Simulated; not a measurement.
# C3H8Si: single points with varied inputs

Aim: run C3H8Si under a spread of inputs, and see what each costs and gives.

Method: the settings change from run to run; program: unnamed code, Gaussian basis.

### Step 1. The relaxed structure

The geometry comes from an earlier relaxation with PBE0-D4 in a triple-zeta def2 set; it is a stationary point, not always the lowest conformer.

SMILES `CC1C[SiH2]1`, 12 atoms, charge 0, spin multiplicity 1.

Atoms are counted from 1 here; the program's logs count them from 0.

Bond lengths: C1–C2 1.507 Å, C1–H5 1.094 Å, C1–H6 1.096 Å, C1–H7 1.092 Å, C2–C3 1.542 Å, C2–Si4 1.854 Å, C2–H8 1.088 Å, C3–Si4 1.850 Å, C3–H9 1.087 Å, C3–H10 1.085 Å, Si4–H11 1.479 Å, Si4–H12 1.479 Å. Angles: C2–C1–H5 111.3°, C2–C1–H6 111.2°, C2–C1–H7 111.5°, H5–C1–H6 107.3°, H5–C1–H7 107.4°, H6–C1–H7 108.0°, C1–C2–C3 117.7°, C1–C2–Si4 122.8°, C1–C2–H8 113.8°, C3–C2–Si4 65.2°, C3–C2–H8 113.2°, Si4–C2–H8 115.3°, C2–C3–Si4 65.5°, C2–C3–H9 115.5°, C2–C3–H10 117.0°, Si4–C3–H9 118.3°, Si4–C3–H10 119.9°, H9–C3–H10 112.7° and more.

### Step 2. wB97X-V/def2-mTZVPP

Options: charge +1, multiplicity 2, relativity set to scalar.

Contents of in.yaml:

```yaml
crystal:
  periodic: [false, false, false]
  atoms:
    - {symbol: C, position_ang: [-0.836488, 1.103128, -0.675372]}
    - {symbol: C, position_ang: [-0.437168, 0.093154, 0.369981]}
    - {symbol: C, position_ang: [1.056136, -0.002202, 0.742749]}
    - {symbol: Si, position_ang: [0.366554, -1.523759, -0.051439]}
    - {symbol: H, position_ang: [-0.178080, 1.054872, -1.547473]}
    - {symbol: H, position_ang: [-0.779993, 2.123875, -0.281182]}
    - {symbol: H, position_ang: [-1.856647, 0.932376, -1.026804]}
    - {symbol: H, position_ang: [-1.097183, 0.072038, 1.234815]}
    - {symbol: H, position_ang: [1.724356, 0.625764, 0.159889]}
    - {symbol: H, position_ang: [1.301079, -0.007527, 1.799962]}
    - {symbol: H, position_ang: [0.708448, -1.802898, -1.463136]}
    - {symbol: H, position_ang: [0.105886, -2.724020, 0.772008]}
basis:
  gaussian: {orbitals: def2-mTZVPP}
total_charge: 1
magnetization: {spin_polarized: true, initial_magnetization: 1}
hamiltonian: {xc: {name: wB97X-V}, pseudopotentials: {relativity: scalar}}
```

The run is started by

```bash
dft run in.yaml --threads 2 --pin off --events-out ev --progress --plain --max-ram 4352MiB
```

Standard output:

```text
Functional definition: wB97X-V
  name "wB97X-V"
  cite "Mardirossian & Head-Gordon, Phys. Chem. Chem. Phys. 16, 9904 (2014) doi:10.1039/C3CP54374A"
  cite "Becke, J. Chem. Phys. 107, 8554 (1997) doi:10.1063/1.475007"
  cite "Vydrov & Van Voorhis, J. Chem. Phys. 133, 244103 (2010) doi:10.1063/1.3521275"
  parameter omega = 0.3/bohr
  parameter cx = 0.167
  parameter cx1 = 0.603
  parameter cx2 = 1.194
  parameter css0 = 0.556
  parameter css1 = -0.257
  parameter cos0 = 1.219
  parameter cos1 = -1.850
  parameter b = 6.0
  parameter c = 0.01
  exchange = spin_sum(e_x_unif_sr(omega)*poly(b97_u_x, 1 - cx, cx1, cx2)) + cx*exact_x_sr(omega) + exact_x_lr(omega)
  correlation = spin_sum(e_c_pw_same_spin*poly(b97_u_same, css0, css1))
      + integral(e_c_pw_opposite_spin*poly(b97_u_opposite, cos0, cos1)) + vv10(b, c)
1260 factors; their error is unknown
317 factors; integrals over basis functions are off by at most 5.9e-6 eV
mean field evaluation 1: about -11117.2457 eV, gradient 3.8e1 eV
mean field evaluation 2: about -11120.3576 eV, gradient 2.8e1 eV
mean field evaluation 4: about -11124.1095 eV, gradient 1.2e0 eV
mean field evaluation 8: about -11124.1231 eV, gradient 6.1e-2 eV
mean field evaluation 16: about -11124.1447 eV, gradient 2.3e-3 eV
mean field -11124.14472860 eV, -408.8047785599 hartree, gradient 2.5e-5 eV, S^2 0.752712; 2 other end points of the search recorded, 0 dependent functions left out
reference -11124.14472680 eV, -408.8047784937 hartree; 20, 19 occupied and 104, 105 virtual orbitals, 1260 factors
Total energy: -11124.14472680 eV, -408.8047784937 hartree
Relativity: scalar
```

Run time: 17 s. Hardware: 2 threads of Arm Neoverse V1, shared host; peak memory 0.52 GiB.

⟨S²⟩ 0.753.

### Step 3. BHLYP/cc-pVTZ

This run has coordinates scaled by 0.96, D3(BJ) dispersion.

Contents of in.yaml:

```yaml
crystal:
  periodic: [false, false, false]
  atoms:
    - {symbol: C, position_ang: [-0.803029, 1.059003, -0.648358]}
    - {symbol: C, position_ang: [-0.419682, 0.089428, 0.355182]}
    - {symbol: C, position_ang: [1.013890, -0.002114, 0.713039]}
    - {symbol: Si, position_ang: [0.351892, -1.462809, -0.049381]}
    - {symbol: H, position_ang: [-0.170957, 1.012677, -1.485574]}
    - {symbol: H, position_ang: [-0.748793, 2.038920, -0.269935]}
    - {symbol: H, position_ang: [-1.782382, 0.895081, -0.985732]}
    - {symbol: H, position_ang: [-1.053296, 0.069156, 1.185422]}
    - {symbol: H, position_ang: [1.655382, 0.600734, 0.153494]}
    - {symbol: H, position_ang: [1.249036, -0.007226, 1.727963]}
    - {symbol: H, position_ang: [0.680110, -1.730782, -1.404610]}
    - {symbol: H, position_ang: [0.101650, -2.615059, 0.741128]}
basis:
  gaussian: {orbitals: cc-pVTZ}
hamiltonian: {xc: {name: BHLYP}, dispersion: d3bj}
output: {forces: true}
```

Launched as before.

Standard output, shortened:

```text
Functional definition: BHLYP
  name "BHLYP"
  cite "Becke, J. Chem. Phys. 98, 1372 (1993) doi:10.1063/1.464304"
  cite "Becke, Phys. Rev. A 38, 3098 (1988) doi:10.1103/PhysRevA.38.3098"
  cite "Lee, Yang & Parr, Phys. Rev. B 37, 785 (1988) doi:10.1103/PhysRevB.37.785"
[...]
1363 factors; their error is unknown
[...]
mean field -11116.89310208 eV, -408.5382862007 hartree, gradient 5.4e-5 eV, S^2 0.000000; 0 other end points of the search recorded, 0 dependent functions left out
[...]
reference -11116.89328100 eV, -408.5382927760 hartree; 20, 20 occupied and 216, 216 virtual orbitals, 1363 factors
Total energy: -11117.23667257 eV, -408.5509121834 hartree
Atom 0 at    -0.803029     1.059003    -0.648358 Å, force    -0.237344     0.430965    -0.355613 eV/Å
Atom 1 at    -0.419682     0.089428     0.355182 Å, force    -0.859517    -0.076878     0.305896 eV/Å
Atom 2 at     1.013890    -0.002114     0.713039 Å, force     1.047250     0.307939     0.476493 eV/Å
Atom 3 at     0.351892    -1.462809    -0.049381 Å, force     0.031158    -1.541145    -0.534014 eV/Å
Atom 4 at    -0.170957     1.012677    -1.485574 Å, force     0.787583    -0.010336    -1.115006 eV/Å
Atom 5 at    -0.748793     2.038920    -0.269935 Å, force     0.055699     1.294094     0.421933 eV/Å
Atom 6 at    -1.782382     0.895081    -0.985732 Å, force    -1.269761    -0.157637    -0.482178 eV/Å
Atom 7 at    -1.053296     0.069156     1.185422 Å, force    -0.831571    -0.001824     1.071142 eV/Å
Atom 8 at     1.655382     0.600734     0.153494 Å, force     0.864080     0.813516    -0.666121 eV/Å
Atom 9 at     1.249036    -0.007226     1.727963 Å, force     0.359235     0.033419     1.315809 eV/Å
Atom 10 at     0.680110    -1.730782    -1.404610 Å, force     0.229310    -0.221106    -1.001153 eV/Å
Atom 11 at     0.101650    -2.615059     0.741128 Å, force    -0.176120    -0.871006     0.562813 eV/Å
Dipole moment:    -0.030372     0.019502     0.016408 e Å
```

It took 7 s on 2 threads of Arm Neoverse V1, shared host; peak memory 0.63 GiB.

Largest force 1.631 eV/Å, dipole 0.19 D.

### Step 4. BLYP/def2-TZVP

Set apart from the defaults: atoms shaken by 0.08 Å, density fitting with def2-universal-jkfit, D3(BJ) dispersion, high accuracy.

Contents of in.yaml:

```yaml
crystal:
  periodic: [false, false, false]
  atoms:
    - {symbol: C, position_ang: [-0.862178, 1.121645, -0.705303]}
    - {symbol: C, position_ang: [-0.420095, 0.101398, 0.243134]}
    - {symbol: C, position_ang: [1.126589, 0.040244, 0.815665]}
    - {symbol: Si, position_ang: [0.318394, -1.633916, 0.025830]}
    - {symbol: H, position_ang: [-0.118115, 0.920950, -1.625034]}
    - {symbol: H, position_ang: [-0.746954, 2.067870, -0.303156]}
    - {symbol: H, position_ang: [-2.038261, 0.938926, -0.953893]}
    - {symbol: H, position_ang: [-1.171450, 0.000403, 1.229982]}
    - {symbol: H, position_ang: [1.794871, 0.683886, 0.185428]}
    - {symbol: H, position_ang: [1.219435, -0.003989, 1.741301]}
    - {symbol: H, position_ang: [0.648794, -1.608861, -1.437982]}
    - {symbol: H, position_ang: [0.120177, -2.803005, 0.758256]}
basis:
  gaussian: {orbitals: def2-TZVP, fitting: {mean_field: def2-universal-jkfit}}
hamiltonian: {xc: {name: BLYP}, dispersion: d3bj}
accuracy: high
```

The command is unchanged.

Standard output:

```text
Functional definition: BLYP
  name "BLYP"
  cite "Becke, Phys. Rev. A 38, 3098 (1988) doi:10.1103/PhysRevA.38.3098"
  cite "Lee, Yang & Parr, Phys. Rev. B 37, 785 (1988) doi:10.1103/PhysRevB.37.785"
  parameter beta = 0.0042
  parameter a = 0.04918
  parameter b = 0.132
  parameter c = 0.2533
  parameter d = 0.349
  exchange = b88_x(beta = beta)
  correlation = lyp_c(a = a, b = b, c = c, d = d)
497 factors; integrals over basis functions are off by at most 6.2e-1 eV
mean field evaluation 1: about -11094.3245 eV, gradient 9.1e1 eV
mean field evaluation 2: about -10949.0533 eV, gradient 2.0e2 eV
mean field evaluation 4: about -11114.0099 eV, gradient 2.3e1 eV
mean field evaluation 8: about -11115.3032 eV, gradient 3.0e-1 eV
mean field evaluation 16: about -11115.3026 eV, gradient 5.0e-5 eV
mean field -11115.30256783 eV, -408.4798351449 hartree, gradient 1.7e-8 eV, S^2 0.000000; 0 other end points of the search recorded, 0 dependent functions left out
reference -11115.30263209 eV, -408.4798375065 hartree; 20, 20 occupied and 158, 158 virtual orbitals, 497 factors
Total energy: -11115.81581385 eV, -408.4986965885 hartree
```

It took 5.5 s on 2 threads of Arm Neoverse V1, shared host.

### Step 5. PBE0-DH/aug-pcseg-2

Set apart from the defaults: a point charge of -1.00 e beside it.

Contents of in.yaml:

```yaml
crystal:
  periodic: [false, false, false]
  atoms:
    - {symbol: C, position_ang: [-0.836488, 1.103128, -0.675372]}
    - {symbol: C, position_ang: [-0.437168, 0.093154, 0.369981]}
    - {symbol: C, position_ang: [1.056136, -0.002202, 0.742749]}
    - {symbol: Si, position_ang: [0.366554, -1.523759, -0.051439]}
    - {symbol: H, position_ang: [-0.178080, 1.054872, -1.547473]}
    - {symbol: H, position_ang: [-0.779993, 2.123875, -0.281182]}
    - {symbol: H, position_ang: [-1.856647, 0.932376, -1.026804]}
    - {symbol: H, position_ang: [-1.097183, 0.072038, 1.234815]}
    - {symbol: H, position_ang: [1.724356, 0.625764, 0.159889]}
    - {symbol: H, position_ang: [1.301079, -0.007527, 1.799962]}
    - {symbol: H, position_ang: [0.708448, -1.802898, -1.463136]}
    - {symbol: H, position_ang: [0.105886, -2.724020, 0.772008]}
basis:
  gaussian: {orbitals: aug-pcseg-2, point_charges: [{charge: -1.00, position_ang: [5.161, 0.851, 0.361]}]}
hamiltonian: {xc: {name: PBE0-DH}}
```

Same command.

Standard output, shortened:

```text
Functional definition: PBE0-DH
  name "PBE0-DH"
  cite "Brémond & Adamo, J. Chem. Phys. 135, 024106 (2011) doi:10.1063/1.3604569"
  cite "Perdew, Burke & Ernzerhof, Phys. Rev. Lett. 77, 3865 (1996) doi:10.1103/PhysRevLett.77.3865"
[...]
2226 factors; integrals over basis functions are off by at most 1.0e-3 eV
[...]
mean field -11109.22437237 eV, -408.2564655819 hartree, gradient 5.1e-6 eV, S^2 0.000000; 0 other end points of the search recorded, 0 dependent functions left out
8 core orbitals not correlated: weight in the atoms' cores, before any rotation towards them, 1.000 or more for the frozen orbitals, at most 0.000 for the correlated occupied ones
reference -11109.22440607 eV, -408.2564668204 hartree; 12, 12 occupied and 352, 352 virtual orbitals, 2226 factors
second order -21.65039421 eV of doubles, -0.00000000 eV of singles
Total energy: -11111.93070535 eV, -408.3559214844 hartree
```

It took 28 s on 2 threads of Arm Neoverse V1, shared host; peak memory 1.9 GiB.

### Step 6. r2SCAN0/aug-cc-pVDZ

This run has multiplicity 3, atoms shaken by 0.08 Å.

Contents of in.yaml:

```yaml
crystal:
  periodic: [false, false, false]
  atoms:
    - {symbol: C, position_ang: [-0.853854, 1.193681, -0.693257]}
    - {symbol: C, position_ang: [-0.309252, 0.149711, 0.406674]}
    - {symbol: C, position_ang: [1.133414, 0.054975, 0.731183]}
    - {symbol: Si, position_ang: [0.466559, -1.550863, -0.037909]}
    - {symbol: H, position_ang: [-0.087386, 1.004784, -1.481136]}
    - {symbol: H, position_ang: [-0.697536, 2.132646, -0.192696]}
    - {symbol: H, position_ang: [-1.881934, 0.865297, -0.891120]}
    - {symbol: H, position_ang: [-1.172167, 0.018791, 1.176059]}
    - {symbol: H, position_ang: [1.845174, 0.739410, 0.110454]}
    - {symbol: H, position_ang: [1.259254, 0.040720, 1.678689]}
    - {symbol: H, position_ang: [0.563162, -1.871025, -1.472138]}
    - {symbol: H, position_ang: [0.076758, -2.750329, 0.727851]}
basis:
  gaussian: {orbitals: aug-cc-pVDZ}
magnetization: {spin_polarized: true, initial_magnetization: 2}
hamiltonian: {xc: {name: r2SCAN0}}
```

The command is unchanged.

Standard output, shortened:

```text
Functional definition: r2SCAN0
  name "r2SCAN0"
  cite "Bursch, Neugebauer, Ehlert & Grimme, J. Chem. Phys. 156, 134105 (2022) doi:10.1063/5.0086040"
  cite "Furness, Kaplan, Ning, Perdew & Sun, J. Phys. Chem. Lett. 11, 8208 (2020) doi:10.1021/acs.jpclett.0c02405"
  cite "Furness, Kaplan, Ning, Perdew & Sun, J. Phys. Chem. Lett. 11, 9248 (2020) doi:10.1021/acs.jpclett.0c03077"
  parent r2scan
[...]
1560 factors; their error is unknown
[...]
mean field -11109.86726038 eV, -408.2800912804 hartree, gradient 3.3e-5 eV, S^2 2.014571; 4 other end points of the search recorded, 0 dependent functions left out
reference -11109.86730220 eV, -408.2800928173 hartree; 21, 19 occupied and 147, 149 virtual orbitals, 1560 factors
Total energy: -11109.86730220 eV, -408.2800928173 hartree
```

It took 21 s on 2 threads of Arm Neoverse V1, shared host; peak memory 0.6 GiB.

⟨S²⟩ 2.015.

### Step 7. BHLYP/def2-TZVP

Contents of in.yaml:

```yaml
crystal:
  periodic: [false, false, false]
  atoms:
    - {symbol: C, position_ang: [-0.836488, 1.103128, -0.675372]}
    - {symbol: C, position_ang: [-0.437168, 0.093154, 0.369981]}
    - {symbol: C, position_ang: [1.056136, -0.002202, 0.742749]}
    - {symbol: Si, position_ang: [0.366554, -1.523759, -0.051439]}
    - {symbol: H, position_ang: [-0.178080, 1.054872, -1.547473]}
    - {symbol: H, position_ang: [-0.779993, 2.123875, -0.281182]}
    - {symbol: H, position_ang: [-1.856647, 0.932376, -1.026804]}
    - {symbol: H, position_ang: [-1.097183, 0.072038, 1.234815]}
    - {symbol: H, position_ang: [1.724356, 0.625764, 0.159889]}
    - {symbol: H, position_ang: [1.301079, -0.007527, 1.799962]}
    - {symbol: H, position_ang: [0.708448, -1.802898, -1.463136]}
    - {symbol: H, position_ang: [0.105886, -2.724020, 0.772008]}
basis:
  gaussian: {orbitals: def2-TZVP}
hamiltonian: {xc: {name: BHLYP}}
```

Same command.

Standard output:

```text
Functional definition: BHLYP
  name "BHLYP"
  cite "Becke, J. Chem. Phys. 98, 1372 (1993) doi:10.1063/1.464304"
  cite "Becke, Phys. Rev. A 38, 3098 (1988) doi:10.1103/PhysRevA.38.3098"
  cite "Lee, Yang & Parr, Phys. Rev. B 37, 785 (1988) doi:10.1103/PhysRevB.37.785"
  parameter a = 0.5
  exchange = (1 - a)*b88_x + a*exact_x
  correlation = lyp_c
1293 factors; their error is unknown
mean field evaluation 1: about -11109.1245 eV, gradient 5.8e1 eV
mean field evaluation 2: about -11106.3030 eV, gradient 6.4e1 eV
mean field evaluation 4: about -11117.1851 eV, gradient 2.6e0 eV
mean field evaluation 8: about -11117.2698 eV, gradient 5.8e-2 eV
mean field -11117.26976634 eV, -408.5521283570 hartree, gradient 6.1e-5 eV, S^2 0.000000; 0 other end points of the search recorded, 0 dependent functions left out
reference -11117.26995882 eV, -408.5521354303 hartree; 20, 20 occupied and 158, 158 virtual orbitals, 1293 factors
Total energy: -11117.26995882 eV, -408.5521354303 hartree
```

Run time: 2.6 s. Hardware: 2 threads of Arm Neoverse V1, shared host.

### Step 8. LC-wPBE/6-31++G**

Options: multiplicity 3.

Edit in.yaml of step 7 so:

```diff
@@ -16,3 +16,5 @@
 basis:
-  gaussian: {orbitals: def2-TZVP}
-hamiltonian: {xc: {name: BHLYP}}
+  gaussian: {orbitals: "6-31++G**"}
+magnetization: {spin_polarized: true, initial_magnetization: 2}
+hamiltonian: {xc: {name: LC-wPBE}}
+output: {forces: true}
```

Same command.

Standard output, shortened:

```text
Functional definition: LC-wPBE
  name "LC-wPBE"
  cite "Vydrov & Scuseria, J. Chem. Phys. 125, 234109 (2006) doi:10.1063/1.2409292"
  cite "Heyd & Scuseria, J. Chem. Phys. 120, 7274 (2004) doi:10.1063/1.1668634"
  cite "Ernzerhof & Perdew, J. Chem. Phys. 109, 3313 (1998) doi:10.1063/1.476928"
  cite "Perdew, Burke & Ernzerhof, Phys. Rev. Lett. 77, 3865 (1996) doi:10.1103/PhysRevLett.77.3865"
  parent pbe
[...]
1311 factors; their error is unknown
483 factors; integrals over basis functions are off by at most 1.8e-5 eV
[...]
mean field -11108.45482543 eV, -408.2281852535 hartree, gradient 5.2e-5 eV, S^2 2.011716; 4 other end points of the search recorded, 0 dependent functions left out
[...]
reference -11108.45482545 eV, -408.2281852542 hartree; 21, 19 occupied and 107, 109 virtual orbitals, 1311 factors
Total energy: -11108.45482545 eV, -408.2281852542 hartree
[...]
Atom 2 at     1.056136    -0.002202     0.742749 Å, force    -1.941624     2.876397     0.525651 eV/Å
Atom 3 at     0.366554    -1.523759    -0.051439 Å, force     0.529064    -6.120873    -2.260204 eV/Å
Atom 4 at    -0.178080     1.054872    -1.547473 Å, force     0.018589     0.014445    -0.029979 eV/Å
Atom 5 at    -0.779993     2.123875    -0.281182 Å, force     0.064967    -0.109889     0.177703 eV/Å
Atom 6 at    -1.856647     0.932376    -1.026804 Å, force    -0.002529    -0.016004    -0.002146 eV/Å
Atom 7 at    -1.097183     0.072038     1.234815 Å, force    -0.225048    -0.676439     0.006917 eV/Å
Atom 8 at     1.724356     0.625764     0.159889 Å, force     0.101124    -0.269371    -0.414694 eV/Å
Atom 9 at     1.301079    -0.007527     1.799962 Å, force    -0.064022    -0.567536     0.164959 eV/Å
Atom 10 at     0.708448    -1.802898    -1.463136 Å, force     0.076397     0.247282     0.162040 eV/Å
Atom 11 at     0.105886    -2.724020     0.772008 Å, force     0.096909     0.277962     0.093331 eV/Å
Dipole moment:    -0.080241     0.781986     0.234948 e Å
```

Wall time 12 s (2 threads of Arm Neoverse V1, shared host).

Largest force 6.546 eV/Å, dipole 3.94 D, ⟨S²⟩ 2.012.

### Step 9. wB97M-V/def2-TZVP

Edit in.yaml of step 8 so:

```diff
@@ -16,5 +16,4 @@
 basis:
-  gaussian: {orbitals: "6-31++G**"}
-magnetization: {spin_polarized: true, initial_magnetization: 2}
-hamiltonian: {xc: {name: LC-wPBE}}
+  gaussian: {orbitals: def2-TZVP}
+hamiltonian: {xc: {name: wB97M-V}}
 output: {forces: true}
```

Same command.

Standard output, shortened:

```text
Functional definition: wB97M-V
  name "wB97M-V"
  cite "Mardirossian & Head-Gordon, J. Chem. Phys. 144, 214110 (2016) doi:10.1063/1.4952647"
  cite "Becke, J. Chem. Phys. 107, 8554 (1997) doi:10.1063/1.475007"
  cite "Vydrov & Van Voorhis, J. Chem. Phys. 133, 244103 (2010) doi:10.1063/1.3521275"
  # Of w^i u^j: cxij and so on, Table III.
[...]
  gx(w, u) = 1 - cx + cx01*u + cx10*w
  gss(w, u) = css00 + css04*u^4 + css10*w + css20*w^2 + css43*w^4*u^3
  gos(w, u) = cos00 + cos10*w + (cos20 + cos21*u)*w^2 + (cos60 + cos61*u)*w^6
[...]
      + integral(e_c_pw_mod_opposite_spin*gos(b97_w_opposite, b97_u_opposite)) + vv10(b, c)
1144 factors; their error is unknown
337 factors; integrals over basis functions are off by at most 1.2e-5 eV
[...]
Atom 2 at     1.056136    -0.002202     0.742749 Å, force     0.173719    -0.032421     0.039439 eV/Å
Atom 3 at     0.366554    -1.523759    -0.051439 Å, force    -0.005545    -0.058251    -0.026263 eV/Å
Atom 4 at    -0.178080     1.054872    -1.547473 Å, force    -0.019374    -0.005474     0.037839 eV/Å
Atom 5 at    -0.779993     2.123875    -0.281182 Å, force    -0.001870    -0.057780    -0.027179 eV/Å
Atom 6 at    -1.856647     0.932376    -1.026804 Å, force     0.054081     0.009282     0.017365 eV/Å
Atom 7 at    -1.097183     0.072038     1.234815 Å, force     0.041964     0.018264    -0.039742 eV/Å
Atom 8 at     1.724356     0.625764     0.159889 Å, force    -0.042342    -0.012507     0.027620 eV/Å
Atom 9 at     1.301079    -0.007527     1.799962 Å, force    -0.017783     0.014545    -0.056626 eV/Å
Atom 10 at     0.708448    -1.802898    -1.463136 Å, force    -0.038798     0.030296     0.146719 eV/Å
Atom 11 at     0.105886    -2.724020     0.772008 Å, force     0.027644     0.129438    -0.092466 eV/Å
Dipole moment:    -0.030607     0.014265     0.011538 e Å
```

Wall time 14 s (2 threads of Arm Neoverse V1, shared host); peak memory 0.53 GiB.

Largest force 0.254 eV/Å, dipole 0.17 D.

### Step 10. B97/def2-SVP

Options: high accuracy, the search for lower states set to off.

Edit in.yaml of step 9 so:

```diff
@@ -16,4 +16,5 @@
 basis:
-  gaussian: {orbitals: def2-TZVP}
-hamiltonian: {xc: {name: wB97M-V}}
-output: {forces: true}
+  gaussian: {orbitals: def2-SVP}
+hamiltonian: {xc: {name: B97}}
+accuracy: high
+scf: {lower_state_search: off}
```

Launched as before.

Standard output, shortened:

```text
Functional definition: B97
  name "B97"
  cite "Becke, J. Chem. Phys. 107, 8554 (1997) doi:10.1063/1.475007"
[...]
      + integral(e_c_pw_opposite_spin*poly(b97_u_opposite, cos0, cos1, cos2))
[...]
2416 factors; integrals over basis functions are off by at most 3.9e-9 eV
[...]
mean field -11111.10543200 eV, -408.3255932483 hartree, gradient 5.6e-8 eV, S^2 0.000000; 0 other end points of the search recorded, 0 dependent functions left out
reference -11111.10543425 eV, -408.3255933310 hartree; 20, 20 occupied and 80, 80 virtual orbitals, 2416 factors
Total energy: -11111.10543425 eV, -408.3255933310 hartree
Checks for a lower state left out: stability, starts, cluster_reference, orbital_swaps, neighbouring_geometries, increment
```

Wall time 10 s (2 threads of Arm Neoverse V1, shared host).

### Step 11. All runs side by side

```csv
level,charge,multiplicity,geometry,functions,energy (eV),time
wB97X-V/def2-mTZVPP,1,2,relaxed,124,-11124.145,17 s
BHLYP/cc-pVTZ,0,1,scaled,236,-11117.237,7 s
BLYP/def2-TZVP,0,1,shaken,178,-11115.816,5.5 s
PBE0-DH/aug-pcseg-2,0,1,"relaxed, point charge",372,-11111.931,28 s
r2SCAN0/aug-cc-pVDZ,0,3,shaken,168,-11109.867,21 s
BHLYP/def2-TZVP,0,1,relaxed,178,-11117.270,2.6 s
LC-wPBE/6-31++G**,0,3,relaxed,128,-11108.455,12 s
wB97M-V/def2-TZVP,0,1,relaxed,178,-11116.825,14 s
B97/def2-SVP,0,1,relaxed,100,-11111.105,10 s
```

### Step 12. Outcome

| quantity | value |
| --- | --- |
| runs | 9 |
| quickest | BHLYP/def2-TZVP, 2.6 s |
| slowest | PBE0-DH/aug-pcseg-2, 28 s |
| spread of total energies, same state and geometry | 6.2 eV |

Run time spans a factor of 11, from BHLYP/def2-TZVP to PBE0-DH/aug-pcseg-2. The jobs differ in tasks and options as well as level. Total energies at one charge and spin differ by 6 eV between levels, so only differences within one level mean anything. At the PBE0-D4/def2-TZVP geometry and in the same state, runs without warnings or point charges leave forces up to 0.25 eV/Å (wB97M-V/def2-TZVP), against 1.6 eV/Å where the atoms were moved.
